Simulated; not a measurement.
# ZnGa2F: a trial structure relaxed, part 4 of 4

Where does this trial cell of ZnGa2F go when cell and atoms are let free?

DFT PBE, scalar-relativistic, plane waves, PAW.

## (8) Relaxing again on a mesh for the new cell

Input file input.yaml:

```yaml
crystal:
  lattice:
    - [4.810637568, 0.0, 0.0]
    - [0.0, 4.810637568, 0.0]
    - [0.0, 0.0, 2.7188637874]
  atoms:
    - { symbol: Zn, position: [0.5, 0.5, 0.0] }
    - { symbol: Ga, position: [0.5, 0.0, 0.5] }
    - { symbol: Ga, position: [0.0, 0.5, 0.5] }
    - { symbol: F, position: [0.0, 0.0, 0.0] }
basis:
  ecutwfc: 420
kpoints:
  mp_grid: { grid: [10, 10, 16] }
hamiltonian:
  xc: pbe
scf:
  occupations: { method: gaussian, width: 0.1 }
output:
  forces: true
  stress: true
  eigenvalues: true
relax:
  adjacent_minimum: "off"
  f_tol: 0.01
  max_steps: 80
  cell: { stress_tol: 0.05 }
```

On the command line:

```bash
> dft run input.yaml --threads 1 --pin off --max-ram 2048MiB --backend cpu --events-out ev --progress --plain --runs-dir out
```

Output:

```text
Warning: RAYON_NUM_THREADS=1 ignored (pool sized by the plan → 1); use --threads N
Engine: dft, aarch64-unknown-linux-gnu
Pseudopotentials: kind: paw
Pseudopotential: Zn, paw, valence charge 12, recommended cutoff 420 eV (normal), Zn.paw
Pseudopotential: Ga, paw, valence charge 13, recommended cutoff 420 eV (normal), Ga.paw
Pseudopotential: F, paw, valence charge 7, recommended cutoff 420 eV (normal), F.paw
Functional definition: PBE
  parameter kappa = 0.804
  parameter beta = 0.06672455060314922
  exchange = pbe_x(kappa = kappa, mu = beta*pi^2/3)
  correlation = pbe_c(beta = beta)
Crystal: 4 atoms, lattice volume = 62.921 Å³
Basis set: ecut = 420 eV, 1237 PW (Γ), exchange–correlation on 72×72×40 points (8 copies of the dense FFT grid, shifted against one another)
Bands: 27, of which v1, the nominal top of the filled ones, is band 23 counted from 1 (22 counted from 0)
Symmetry: 16 space group operations
Space group: P4/mmm (ITA 123), of the structure as read, at distance tolerance 4.0e-5 Å
k-points: 189 of 1600
Non-local potential: Zn, projectors of the file, l = 0: 2, l = 1: 2, l = 2: 3, l = 3: 1
Non-local potential: Ga, projectors of the file, l = 0: 2, l = 1: 2, l = 2: 3, l = 3: 1
Non-local potential: F, projectors of the file, l = 0: 2, l = 1: 2, l = 2: 1
PAW form: soft (Blöchl's): semilocal exchange-correlation on the pseudo side does not see the compensation charge
PAW one-centre angular grid: Zn, 590 points (default); XC on 64 Gauss nodes
PAW one-centre angular grid: Ga, 590 points (default); XC on 64 Gauss nodes
PAW one-centre angular grid: F, 110 points (default); XC on 64 Gauss nodes
Initial density: superposition of atomic densities (neutral atoms: chi_scale 0, normalization atom), corrected by the library's trained network
Initial wavefunctions: pseudopotential atomic-orbital guess
Functional: x = pbe(κ = 0.804, μ = 0.2195149727645171), c = pbe(β = 0.06672455060314922)
SCF iter   1: F=—  HF=-11693.052479 eV  |F-HF|=—  |Δ(HF+E_count)|=         —  Δρ=3.32e-3  dr2=8.93e-3  ethr=1.77e-3  ⟨swp⟩=5.3  Hψ=21290  notcnv=0
preconditioner: auto → Kerker (q_TF=auto, 2.580 Å⁻¹)  [metal: Δε(μ)=0.027 eV  Ē_g=14.074 eV  σ=0.100 eV  W_gap=0.15  n_scr=10 (ndim 8)  ℏωp=31.4 eV  f_vac=0.000  D(μ)=0.90/eV (n_scr^D=4)]
SCF iter   2: F=—  HF=-11693.050457 eV  |F-HF|=—  |Δ(HF+E_count)|=   2.02e-3  Δρ=1.42e-3  dr2=2.20e-3  ethr=1.99e-5  ⟨swp⟩=2.0  Hψ=10597  notcnv=0
SCF iter   3: F=—  HF=-11693.050141 eV  |F-HF|=—  |Δ(HF+E_count)|=   3.16e-4  Δρ=8.35e-4  dr2=1.49e-3  ethr=4.89e-6  ⟨swp⟩=2.0  Hψ=9281  notcnv=0
SCF iter   4: F=—  HF=-11693.049788 eV  |F-HF|=—  |Δ(HF+E_count)|=   3.53e-4  Δρ=4.66e-4  dr2=2.67e-4  ethr=3.32e-6  ⟨swp⟩=2.1  Hψ=6455  notcnv=0
SCF iter   5: F=—  HF=-11693.049717 eV  |F-HF|=—  |Δ(HF+E_count)|=   7.10e-5  Δρ=2.52e-4  dr2=3.82e-5  ethr=5.94e-7  ⟨swp⟩=2.0  Hψ=7114  notcnv=0
SCF iter   6: F=—  HF=-11693.049641 eV  |F-HF|=—  |Δ(HF+E_count)|=   7.64e-5  Δρ=1.32e-4  dr2=1.22e-5  ethr=8.48e-8  ⟨swp⟩=2.0  Hψ=7150  notcnv=0
SCF iter   7: F=—  HF=-11693.049639 eV  |F-HF|=—  |Δ(HF+E_count)|=   1.14e-6  Δρ=4.27e-5  dr2=1.61e-6  ethr=2.72e-8  ⟨swp⟩=2.6  Hψ=9125  notcnv=0
SCF iter   8: F=—  HF=-11693.049639 eV  |F-HF|=—  |Δ(HF+E_count)|=   1.26e-7  Δρ=2.85e-5  dr2=3.49e-7  ethr=3.58e-9  ⟨swp⟩=2.0  Hψ=9086  notcnv=0
SCF iter   9: F=-11693.049639 eV  HF=-11693.049639 eV  |F-HF|=1.78e-8  |Δ(HF+E_count)|=   1.52e-7  Δρ=6.74e-6  dr2=2.27e-8  ethr=2.22e-10  ⟨swp⟩=6.7  Hψ=23037  notcnv=0
SCF 1 converged in 9 iterations: F = -11693.049639 eV  dr2 = 2.27e-8
relax step   1: F+E_penalty+E_count = -11693.04963914 eV  Δ(F+E_penalty+E_count) = +0.000e0 eV  max|allowed force component| = 1.992e-29 eV/Å  Δτ_max = 0.0000 Å  P = +0.254 GPa  Ω = 62.921 Å³  (9 SCF iters, dr2 threshold 1.00e-7 eV, accepted)
Crystal: 4 atoms, lattice volume = 62.859 Å³
Basis set: ecut = 420 eV, 1201 PW (Γ), exchange–correlation on 72×72×40 points (8 copies of the dense FFT grid, shifted against one another)
Initial density: handed on by an earlier stage of this run
Initial wavefunctions: those handed on with the density
iter 1 solved again at ethr=2.53e-6 eV; its pass at ethr=3.10e-3 eV (dr2=1.14e-3 eV) is discarded
SCF iter   1: F=—  HF=-11693.057325 eV  |F-HF|=—  |Δ(HF+E_count)|=         —  Δρ=1.25e-3  dr2=1.03e-3  ethr=2.53e-6  ⟨swp⟩=2.2  Hψ=27825  notcnv=0
preconditioner: auto → Kerker (q_TF=auto, 2.580 Å⁻¹)  [metal: Δε(μ)=0.008 eV  Ē_g=14.066 eV  σ=0.100 eV  W_gap=0.04  n_scr=10 (ndim 8)  ℏωp=31.4 eV  f_vac=0.000  D(μ)=0.89/eV (n_scr^D=4)]
SCF iter   2: F=—  HF=-11693.057190 eV  |F-HF|=—  |Δ(HF+E_count)|=   1.35e-4  Δρ=7.98e-4  dr2=4.41e-4  ethr=2.28e-6  ⟨swp⟩=1.0  Hψ=5103  notcnv=0
SCF iter   3: F=—  HF=-11693.057131 eV  |F-HF|=—  |Δ(HF+E_count)|=   5.93e-5  Δρ=4.59e-4  dr2=1.07e-4  ethr=9.81e-7  ⟨swp⟩=2.0  Hψ=7256  notcnv=0
SCF iter   4: F=—  HF=-11693.057014 eV  |F-HF|=—  |Δ(HF+E_count)|=   1.17e-4  Δρ=1.10e-4  dr2=3.92e-6  ethr=2.38e-7  ⟨swp⟩=2.0  Hψ=9137  notcnv=0
SCF iter   5: F=—  HF=-11693.057015 eV  |F-HF|=—  |Δ(HF+E_count)|=   7.69e-7  Δρ=5.58e-5  dr2=1.35e-6  ethr=8.70e-9  ⟨swp⟩=2.0  Hψ=7151  notcnv=0
SCF iter   6: F=-11693.057014 eV  HF=-11693.057015 eV  |F-HF|=8.18e-8  |Δ(HF+E_count)|=   2.02e-7  Δρ=1.37e-5  dr2=1.68e-7  ethr=8.89e-10  ⟨swp⟩=3.0  Hψ=20722  notcnv=0
SCF 2 converged in 6 iterations: F = -11693.057014 eV  dr2 = 1.68e-7
relax step   2: F+E_penalty+E_count = -11693.05701443 eV  Δ(F+E_penalty+E_count) = -7.375e-3 eV  max|allowed force component| = 6.508e-30 eV/Å  Δτ_max = 0.0000 Å  P = +0.352 GPa  Ω = 62.859 Å³  energy of the carried Pulay correction = +1.173e-4 eV  (6 SCF iters, dr2 threshold 4.00e-7 eV, accepted)
Crystal: 4 atoms, lattice volume = 63.183 Å³
Basis set: ecut = 420 eV, 1209 PW (Γ), exchange–correlation on 72×72×40 points (8 copies of the dense FFT grid, shifted against one another)
iter 1 solved again at ethr=2.00e-6 eV; its pass at ethr=3.10e-3 eV (dr2=9.02e-4 eV) is discarded
SCF iter   1: F=—  HF=-11693.057583 eV  |F-HF|=—  |Δ(HF+E_count)|=         —  Δρ=1.02e-3  dr2=9.46e-4  ethr=2.00e-6  ⟨swp⟩=2.0  Hψ=24380  notcnv=0
preconditioner: auto → Kerker (q_TF=auto, 2.578 Å⁻¹)  [metal: Δε(μ)=0.032 eV  Ē_g=14.034 eV  σ=0.100 eV  W_gap=0.18  n_scr=10 (ndim 8)  ℏωp=31.3 eV  f_vac=0.000  D(μ)=0.84/eV (n_scr^D=4)]
SCF iter   2: F=—  HF=-11693.057408 eV  |F-HF|=—  |Δ(HF+E_count)|=   1.75e-4  Δρ=4.73e-4  dr2=1.99e-4  ethr=2.00e-6  ⟨swp⟩=2.0  Hψ=9233  notcnv=0
SCF iter   3: F=—  HF=-11693.057297 eV  |F-HF|=—  |Δ(HF+E_count)|=   1.11e-4  Δρ=2.52e-4  dr2=1.22e-4  ethr=4.43e-7  ⟨swp⟩=1.2  Hψ=5135  notcnv=0
SCF iter   4: F=—  HF=-11693.057249 eV  |F-HF|=—  |Δ(HF+E_count)|=   4.77e-5  Δρ=1.02e-4  dr2=8.63e-6  ethr=2.71e-7  ⟨swp⟩=2.0  Hψ=6563  notcnv=0
SCF iter   5: F=—  HF=-11693.057250 eV  |F-HF|=—  |Δ(HF+E_count)|=   9.84e-7  Δρ=7.94e-5  dr2=2.66e-6  ethr=1.92e-8  ⟨swp⟩=2.0  Hψ=9166  notcnv=0
SCF iter   6: F=-11693.057248 eV  HF=-11693.057248 eV  |F-HF|=5.10e-8  |Δ(HF+E_count)|=   2.09e-6  Δρ=1.84e-5  dr2=2.03e-7  ethr=8.89e-10  ⟨swp⟩=3.0  Hψ=23086  notcnv=0
SCF 3 converged in 6 iterations: F = -11693.057248 eV  dr2 = 2.03e-7
relax step   3: F+E_penalty+E_count = -11693.05724816 eV  Δ(F+E_penalty+E_count) = -2.337e-4 eV  max|allowed force component| = 6.508e-30 eV/Å  Δτ_max = 0.0000 Å  P = +0.064 GPa  Ω = 63.183 Å³  energy of the carried Pulay correction = -4.081e-4 eV  (6 SCF iters, dr2 threshold 4.00e-7 eV, accepted)
Crystal: 4 atoms, lattice volume = 63.255 Å³
iter 1 solved again at ethr=1.01e-7 eV; its pass at ethr=3.10e-3 eV (dr2=4.56e-5 eV) is discarded
SCF iter   1: F=—  HF=-11693.057233 eV  |F-HF|=—  |Δ(HF+E_count)|=         —  Δρ=2.17e-4  dr2=4.73e-5  ethr=1.01e-7  ⟨swp⟩=2.0  Hψ=24027  notcnv=0
preconditioner: auto → Kerker (q_TF=auto, 2.578 Å⁻¹)  [metal: Δε(μ)=0.039 eV  Ē_g=14.026 eV  σ=0.100 eV  W_gap=0.21  n_scr=10 (ndim 8)  ℏωp=31.3 eV  f_vac=0.000  D(μ)=0.84/eV (n_scr^D=4)]
SCF iter   2: F=—  HF=-11693.057156 eV  |F-HF|=—  |Δ(HF+E_count)|=   7.73e-5  Δρ=1.03e-4  dr2=1.03e-5  ethr=1.01e-7  ⟨swp⟩=2.0  Hψ=9210  notcnv=0
SCF iter   3: F=—  HF=-11693.057155 eV  |F-HF|=—  |Δ(HF+E_count)|=   7.33e-7  Δρ=5.41e-5  dr2=6.72e-6  ethr=2.30e-8  ⟨swp⟩=1.1  Hψ=5114  notcnv=0
SCF iter   4: F=—  HF=-11693.057153 eV  |F-HF|=—  |Δ(HF+E_count)|=   2.56e-6  Δρ=2.43e-5  dr2=3.64e-7  ethr=1.49e-8  ⟨swp⟩=2.0  Hψ=6372  notcnv=0
SCF iter   5: F=—  HF=-11693.057153 eV  |F-HF|=—  |Δ(HF+E_count)|=   2.18e-8  Δρ=2.12e-5  dr2=2.18e-7  ethr=8.09e-10  ⟨swp⟩=2.0  Hψ=9152  notcnv=0
SCF iter   6: F=-11693.057153 eV  HF=-11693.057153 eV  |F-HF|=3.27e-9  |Δ(HF+E_count)|=   9.60e-8  Δρ=5.49e-6  dr2=9.95e-9  ethr=6.45e-11  ⟨swp⟩=3.3  Hψ=22723  notcnv=0
SCF 4 converged in 6 iterations: F = -11693.057153 eV  dr2 = 9.95e-9
relax step   4: F+E_penalty+E_count = -11693.05715277 eV  Δ(F+E_penalty+E_count) = +9.539e-5 eV  max|allowed force component| = 2.150e-29 eV/Å  Δτ_max = 0.0000 Å  P = +0.001 GPa  Ω = 63.255 Å³  energy of the carried Pulay correction = -5.244e-4 eV  (6 SCF iters, dr2 threshold 2.90e-8 eV, accepted)
Basis set: ecut = 420 eV, 1209 PW (Γ), exchange–correlation on 64×64×40 points (8 copies of the dense FFT grid, shifted against one another)
Initial wavefunctions: pseudopotential atomic-orbital guess (no wavefunctions were taken with the density)
iter 1 solved again at ethr=1.58e-7 eV; its pass at ethr=3.10e-3 eV (dr2=7.12e-5 eV) is discarded
SCF iter   1: F=—  HF=-11693.057100 eV  |F-HF|=—  |Δ(HF+E_count)|=         —  Δρ=4.10e-4  dr2=2.93e-6  ethr=1.58e-7  ⟨swp⟩=2.3  Hψ=32450  notcnv=0
preconditioner: auto → Kerker (q_TF=auto, 2.578 Å⁻¹)  [metal: Δε(μ)=0.037 eV  Ē_g=14.025 eV  σ=0.100 eV  W_gap=0.20  n_scr=10 (ndim 8)  ℏωp=31.3 eV  f_vac=0.000  D(μ)=0.84/eV (n_scr^D=4)]
SCF iter   2: F=—  HF=-11693.057744 eV  |F-HF|=—  |Δ(HF+E_count)|=   6.44e-4  Δρ=2.09e-4  dr2=8.43e-7  ethr=6.51e-9  ⟨swp⟩=2.0  Hψ=9108  notcnv=0
SCF iter   3: F=—  HF=-11693.057917 eV  |F-HF|=—  |Δ(HF+E_count)|=   1.73e-4  Δρ=3.19e-5  dr2=1.99e-7  ethr=1.87e-9  ⟨swp⟩=2.0  Hψ=9290  notcnv=0
SCF iter   4: F=—  HF=-11693.057919 eV  |F-HF|=—  |Δ(HF+E_count)|=   1.69e-6  Δρ=2.69e-6  dr2=9.86e-10  ethr=4.42e-10  ⟨swp⟩=2.0  Hψ=9287  notcnv=0
SCF iter   5: F=—  HF=-11693.057919 eV  |F-HF|=—  |Δ(HF+E_count)|=   1.44e-8  Δρ=9.21e-7  dr2=3.96e-10  ethr=2.19e-12  ⟨swp⟩=2.0  Hψ=9376  notcnv=0
SCF iter   6: F=—  HF=-11693.057919 eV  |F-HF|=—  |Δ(HF+E_count)|=  4.37e-11  Δρ=3.26e-7  dr2=1.26e-10  ethr=1.00e-12  ⟨swp⟩=3.0  Hψ=10196  notcnv=0
SCF iter   7: F=-11693.057919 eV  HF=-11693.057919 eV  |F-HF|=1.64e-11  |Δ(HF+E_count)|=  2.18e-11  Δρ=2.11e-7  dr2=2.24e-11  ethr=1.00e-12  ⟨swp⟩=3.1  Hψ=19740  notcnv=0
SCF 5 converged in 7 iterations: F = -11693.057919 eV  dr2 = 2.24e-11
relax step   5: F+E_penalty+E_count = -11693.05791898 eV  Δ(F+E_penalty+E_count) = -7.662e-4 eV  max|allowed force component| = 9.664e-30 eV/Å  Δτ_max = 0.0000 Å  P = +0.022 GPa  Ω = 63.255 Å³  stress off target by 7.77e-2 GPa  SCF on the basis re-selected at this cell (its energy is not comparable with the rows above)  (7 SCF iters)
basis re-selected at this cell: Δ(F+E_penalty+E_count) = -7.662e-4 eV, ΔP = +0.021 GPa vs the last step (what re-selecting the basis moved, of the pressure what is left beyond the Pulay correction that the steps carried, after the strain that the cell walked since its last selection, with what the two solves' SCF thresholds leave and, on support functions, any second-order correction that the steps lacked; it is no measure of the basis error at this ecutwfc). The dense FFT grid was sized anew with the basis: this SCF ran on 32×32×20 points, the steps before it on 36×36×20, so part of this shift can come from that change (see relax.cell in the input reference). This SCF's stress stands 7.77e-2 GPa from its target on what of the cell is left free (relax.cell.stress_tol is 5.00e-2 GPa) and its largest allowed force component is 9.66e-30 eV/Å (relax.f_tol is 1.00e-2 eV/Å): not within both, so this SCF does not close the relaxation
Crystal: 4 atoms, lattice volume = 63.282 Å³
iter 1 solved again at ethr=1.57e-8 eV; its pass at ethr=3.10e-3 eV (dr2=7.08e-6 eV) is discarded
SCF iter   1: F=—  HF=-11693.057770 eV  |F-HF|=—  |Δ(HF+E_count)|=         —  Δρ=9.76e-5  dr2=7.62e-6  ethr=1.57e-8  ⟨swp⟩=2.6  Hψ=24193  notcnv=0
preconditioner: auto → Kerker (q_TF=auto, 2.578 Å⁻¹)  [metal: Δε(μ)=0.010 eV  Ē_g=14.024 eV  σ=0.100 eV  W_gap=0.06  n_scr=10 (ndim 8)  ℏωp=31.3 eV  f_vac=0.000  D(μ)=0.83/eV (n_scr^D=4)]
SCF iter   2: F=—  HF=-11693.057888 eV  |F-HF|=—  |Δ(HF+E_count)|=   1.18e-4  Δρ=5.05e-5  dr2=1.94e-6  ethr=1.57e-8  ⟨swp⟩=2.0  Hψ=9237  notcnv=0
SCF iter   3: F=—  HF=-11693.057888 eV  |F-HF|=—  |Δ(HF+E_count)|=   3.87e-7  Δρ=2.66e-5  dr2=9.97e-7  ethr=4.32e-9  ⟨swp⟩=1.5  Hψ=5205  notcnv=0
SCF iter   4: F=—  HF=-11693.057887 eV  |F-HF|=—  |Δ(HF+E_count)|=   3.38e-7  Δρ=9.97e-6  dr2=9.96e-8  ethr=2.22e-9  ⟨swp⟩=2.0  Hψ=6358  notcnv=0
SCF iter   5: F=—  HF=-11693.057887 eV  |F-HF|=—  |Δ(HF+E_count)|=  2.56e-10  Δρ=8.93e-6  dr2=3.66e-8  ethr=2.21e-10  ⟨swp⟩=2.0  Hψ=7157  notcnv=0
SCF iter   6: F=-11693.057887 eV  HF=-11693.057887 eV  |F-HF|=1.16e-9  |Δ(HF+E_count)|=   1.93e-8  Δρ=2.05e-6  dr2=2.98e-9  ethr=3.35e-11  ⟨swp⟩=4.7  Hψ=18104  notcnv=0
SCF 6 converged in 6 iterations: F = -11693.057887 eV  dr2 = 2.98e-9
relax step   6: F+E_penalty+E_count = -11693.05788740 eV  Δ(F+E_penalty+E_count) = +3.158e-5 eV  max|allowed force component| = 8.303e-29 eV/Å  Δτ_max = 0.0000 Å  P = +0.002 GPa  Ω = 63.282 Å³  energy of the carried Pulay correction = -4.307e-5 eV  (6 SCF iters, dr2 threshold 1.51e-8 eV, accepted)
iter 1 solved again at ethr=1.20e-7 eV; its pass at ethr=3.10e-3 eV (dr2=5.38e-5 eV) is discarded
SCF iter   1: F=—  HF=-11693.057821 eV  |F-HF|=—  |Δ(HF+E_count)|=         —  Δρ=4.08e-6  dr2=5.59e-9  ethr=1.20e-7  ⟨swp⟩=2.3  Hψ=32511  notcnv=0
eigensolver tolerance schedule: the retry pair's looser diagonalisation over-reported the residual by 9627.63 of it (diagonalisation noise at 0.59 of the residual, at the tolerance the schedule requests for it); recorded, not acted on — ethr = c·dr2/N_el stays at c = 1.0e-1
preconditioner: auto → Kerker (q_TF=auto, 2.578 Å⁻¹)  [metal: Δε(μ)=0.010 eV  Ē_g=14.023 eV  σ=0.100 eV  W_gap=0.06  n_scr=10 (ndim 8)  ℏωp=31.3 eV  f_vac=0.000  D(μ)=0.83/eV (n_scr^D=4)]
SCF iter   2: F=—  HF=-11693.057941 eV  |F-HF|=—  |Δ(HF+E_count)|=   1.19e-4  Δρ=3.70e-6  dr2=3.31e-9  ethr=1.24e-11  ⟨swp⟩=3.0  Hψ=13560  notcnv=0
SCF iter   3: F=—  HF=-11693.057941 eV  |F-HF|=—  |Δ(HF+E_count)|=   2.78e-9  Δρ=1.98e-6  dr2=1.11e-9  ethr=7.36e-12  ⟨swp⟩=2.0  Hψ=6755  notcnv=0
SCF iter   4: F=—  HF=-11693.057941 eV  |F-HF|=—  |Δ(HF+E_count)|=   1.72e-9  Δρ=8.28e-7  dr2=2.19e-10  ethr=2.47e-12  ⟨swp⟩=2.0  Hψ=9365  notcnv=0
SCF iter   5: F=—  HF=-11693.057941 eV  |F-HF|=—  |Δ(HF+E_count)|=  1.07e-10  Δρ=4.24e-7  dr2=1.14e-10  ethr=1.00e-12  ⟨swp⟩=2.0  Hψ=6606  notcnv=0
SCF iter   6: F=—  HF=-11693.057941 eV  |F-HF|=—  |Δ(HF+E_count)|=  2.73e-11  Δρ=2.20e-7  dr2=6.55e-11  ethr=1.00e-12  ⟨swp⟩=1.1  Hψ=5124  notcnv=0
SCF iter   7: F=-11693.057941 eV  HF=-11693.057941 eV  |F-HF|=1.82e-12  |Δ(HF+E_count)|=  1.46e-11  Δρ=4.89e-8  dr2=4.83e-12  ethr=1.00e-12  ⟨swp⟩=4.0  Hψ=17794  notcnv=0
SCF 7 converged in 7 iterations: F = -11693.057941 eV  dr2 = 4.83e-12
relax step   7: F+E_penalty+E_count = -11693.05794064 eV  Δ(F+E_penalty+E_count) = -5.324e-5 eV  max|allowed force component| = 8.303e-29 eV/Å  Δτ_max = 0.0000 Å  P = +0.002 GPa  Ω = 63.282 Å³  stress off target by 3.16e-3 GPa  SCF on the basis re-selected at this cell (its energy is not comparable with the rows above)  (7 SCF iters)
basis re-selected at this cell: Δ(F+E_penalty+E_count) = -5.324e-5 eV, ΔP = +0.000 GPa vs the last step (what re-selecting the basis moved, of the pressure what is left beyond the Pulay correction that the steps carried, after the strain that the cell walked since its last selection, with what the two solves' SCF thresholds leave and, on support functions, any second-order correction that the steps lacked; it is no measure of the basis error at this ecutwfc). This SCF's stress stands 3.16e-3 GPa from its target on what of the cell is left free (relax.cell.stress_tol is 5.00e-2 GPa) and its largest allowed force component is 8.30e-29 eV/Å (relax.f_tol is 1.00e-2 eV/Å): within both
SCF converged after 7 iterations
Free energy (F): -11693.057941 eV
Harris-Foulkes:  -11693.057941 eV  (|F-HF|=1.82e-12)
Internal energy: -11693.053800 eV  (E = F + TS)
E sigma→0 (E₀):  -11693.055870 eV
Entropy (-TS):   -0.004141 eV (-1.035 meV/atom)
Fermi energy:    8.792588 eV
--- Per-component energies (eV) ---
  E_band       = -76.303296
  E_kinetic    = 564.434294
  E_local      = -5685.093475  (includes V_loc(G=0)·N_el)
  E_nonlocal   = 1528.363413
  E_hartree    = 2526.897047
  E_xc         = -355.615076
  E_vxc        = -270.081877  (∫ρ·V_xc dr)
  E_paw        = -5995.395635  (= ΣΔE_a)
  E_vpaw       = -1267.721313  (= ΣTr[D̂ρ^β])
  E_aug_tail   = 0.001529  (compensation charges beyond the density's cutoff)
  E_ewald      = -4276.645895
  E_smearing   = -0.004141  (= −TS)
  E_closure    = 0.000000  (closes the sum)
  Σ components = -11693.057941   (vs F -11693.057941, Δ=0.00e0)
--- Forces (eV/Å), atoms counted from 1 ---
  atom   1  Zn     0.00000000    -0.00000000    -0.00000000
  atom   2  Ga    -0.00000000    -0.00000000    -0.00000000
  atom   3  Ga    -0.00000000    -0.00000000     0.00000000
  atom   4  F      0.00000000     0.00000000     0.00000000
  max |Σ_I F_I| component: 2.45e-28 eV/Å
--- Stress (GPa, compression-positive) ---
        0.001389       0.000000       0.000000
        0.000000       0.001389       0.000000
        0.000000       0.000000       0.003157
  P = ⅓ Tr σ = 0.0020 GPa (0.020 kbar)
--- Band table (eV; the first three rows and the last of 189) ---
  k-point 0: bands = ["-13.6944", "-6.3170", "-6.2894", "-6.1978", "-6.1780", "-6.0943", "-6.0572", "-6.0327", "-6.0327", "-5.9933", "-5.9933", "-0.8506", "0.8996", "1.0249", "1.4151", "1.6065", "1.6065", "3.6032", "3.6032", "4.2654", "5.8757", "7.2735", "7.2735", "9.1507", "13.8563", "13.8563", "15.6670"]
  k-point 1: bands = ["-13.6835", "-6.3033", "-6.2749", "-6.1965", "-6.1764", "-6.0930", "-6.0567", "-6.0395", "-6.0395", "-5.9998", "-5.9998", "-0.7806", "0.9174", "1.0481", "1.4175", "1.5802", "1.5802", "3.6531", "3.6531", "4.3170", "5.7907", "7.3492", "7.3492", "9.2266", "13.8896", "13.8896", "15.7315"]
  k-point 2: bands = ["-13.6522", "-6.2650", "-6.2339", "-6.1926", "-6.1716", "-6.0886", "-6.0587", "-6.0587", "-6.0552", "-6.0183", "-6.0183", "-0.5714", "0.9672", "1.1152", "1.4243", "1.5100", "1.5100", "3.7930", "3.7930", "4.4765", "5.5612", "7.5743", "7.5743", "9.4459", "13.9859", "13.9859", "14.5719"]
  k-point 188: bands = ["-13.3974", "-6.2197", "-6.1805", "-6.1613", "-6.1500", "-6.1205", "-6.1205", "-6.1115", "-6.1115", "-5.9110", "-5.9110", "1.0171", "1.0171", "1.4495", "1.4777", "1.7078", "3.6145", "4.1112", "4.1112", "6.0829", "6.4681", "6.4681", "8.0486", "8.1460", "8.1460", "12.4422", "16.3381"]
--- Relaxed structure (5 steps of the walk, 5 accepted, 2 SCFs on fresh bases) ---
  F+E_penalty+E_count = -11693.05794064 eV   max|allowed force component| = 8.303e-29 eV/Å   (the final SCF, on the basis selected at the relaxed cell)
  cell:  # Å, volume = 63.2822 Å³
    - [4.7791468337125655, 4.513227851311237e-34, 0.0]
    - [4.513227851311237e-34, 4.7791468337125655, 0.0]
    - [0.0, 0.0, 2.7706460399782076]
  atoms:
    - { symbol: Zn, position: [0.5, 0.5, 0.0] }
    - { symbol: Ga, position: [0.5, -3.163418539274368e-37, 0.5000000000000001] }
    - { symbol: Ga, position: [5.147651866662177e-36, 0.5, 0.5000000000000001] }
    - { symbol: F, position: [-1.5023804075289318e-36, 1.0341100855258577e-37, 0.0] }
```

Run time: 2.4 min. Hardware: 1 thread of Arm Neoverse V1, shared host; peak memory 0.54 GiB.

Step by step:

| step | E - E(step 1) (eV/cell) | largest force component (eV/Å) | pressure (GPa) | volume (Å³) |
| --- | --- | --- | --- | --- |
| 1 | 0.0000 | 0.0000 | 0.25 | 62.92 |
| 2 | -0.0074 | 0.0000 | 0.35 | 62.86 |
| 3 | -0.0076 | 0.0000 | 0.06 | 63.18 |
| 4 | -0.0075 | 0.0000 | 0.00 | 63.26 |
| 5 | -0.0083 | 0.0000 | 0.02 | 63.26 |
| 6 | -0.0082 | 0.0000 | 0.00 | 63.28 |
| 7 | -0.0083 | 0.0000 | 0.00 | 63.28 |

Step 1 is the start. Steps 5, 7 each repeat the geometry before them on a plane-wave basis chosen anew, so the energy can jump there without any move.

|  | before | after | change |
| --- | --- | --- | --- |
| a (Å) | 4.811 | 4.779 | -0.7 % |
| b (Å) | 4.811 | 4.779 | -0.7 % |
| c (Å) | 2.719 | 2.771 | +1.9 % |
| volume (Å³/atom) | 15.73 | 15.82 | +0.6 % |
| shortest distance (Å) | 2.719 | 2.762 | +1.6 % |
| space group (0.01 Å) | P4/mmm | P4/mmm | same |

The run keeps the 16 symmetry operations of the start, so it could not have lowered the symmetry.

## (9) Summary of results

The summary covers parts 1 to 4. Changes of volume or cell count from the first structure of part 1.

```
                                                              quantity                                                                      value
                                symmetry at the end (tolerance 0.05 Å)                                               space group P4/mmm (No. 123)
                                                     conventional cell  a = 4.779 Å, b = 4.779 Å, c = 2.771 Å, α = 90.00°, β = 90.00°, γ = 90.00°
                                                                volume                                                              15.82 Å³/atom
energy over the elements (uncorrected; H, N, O, F and Cl as molecules)                                                              -0.60 eV/atom
                                                       gap on the mesh                                                               none (metal)
```

In words: The space group P4/mmm (No. 123) is kept, and the volume per atom grows by 5.3 % from the first guess. A negative formation energy is needed for stability but isn't enough; other structures and compounds were not set against it here. No finished test with a distortion of lower symmetry is shown, so the end may be a saddle point. A spin-polarised run here lost its starting moments, which speaks against magnetism, though one start doesn't rule it out. Other magnetic orders were not searched.
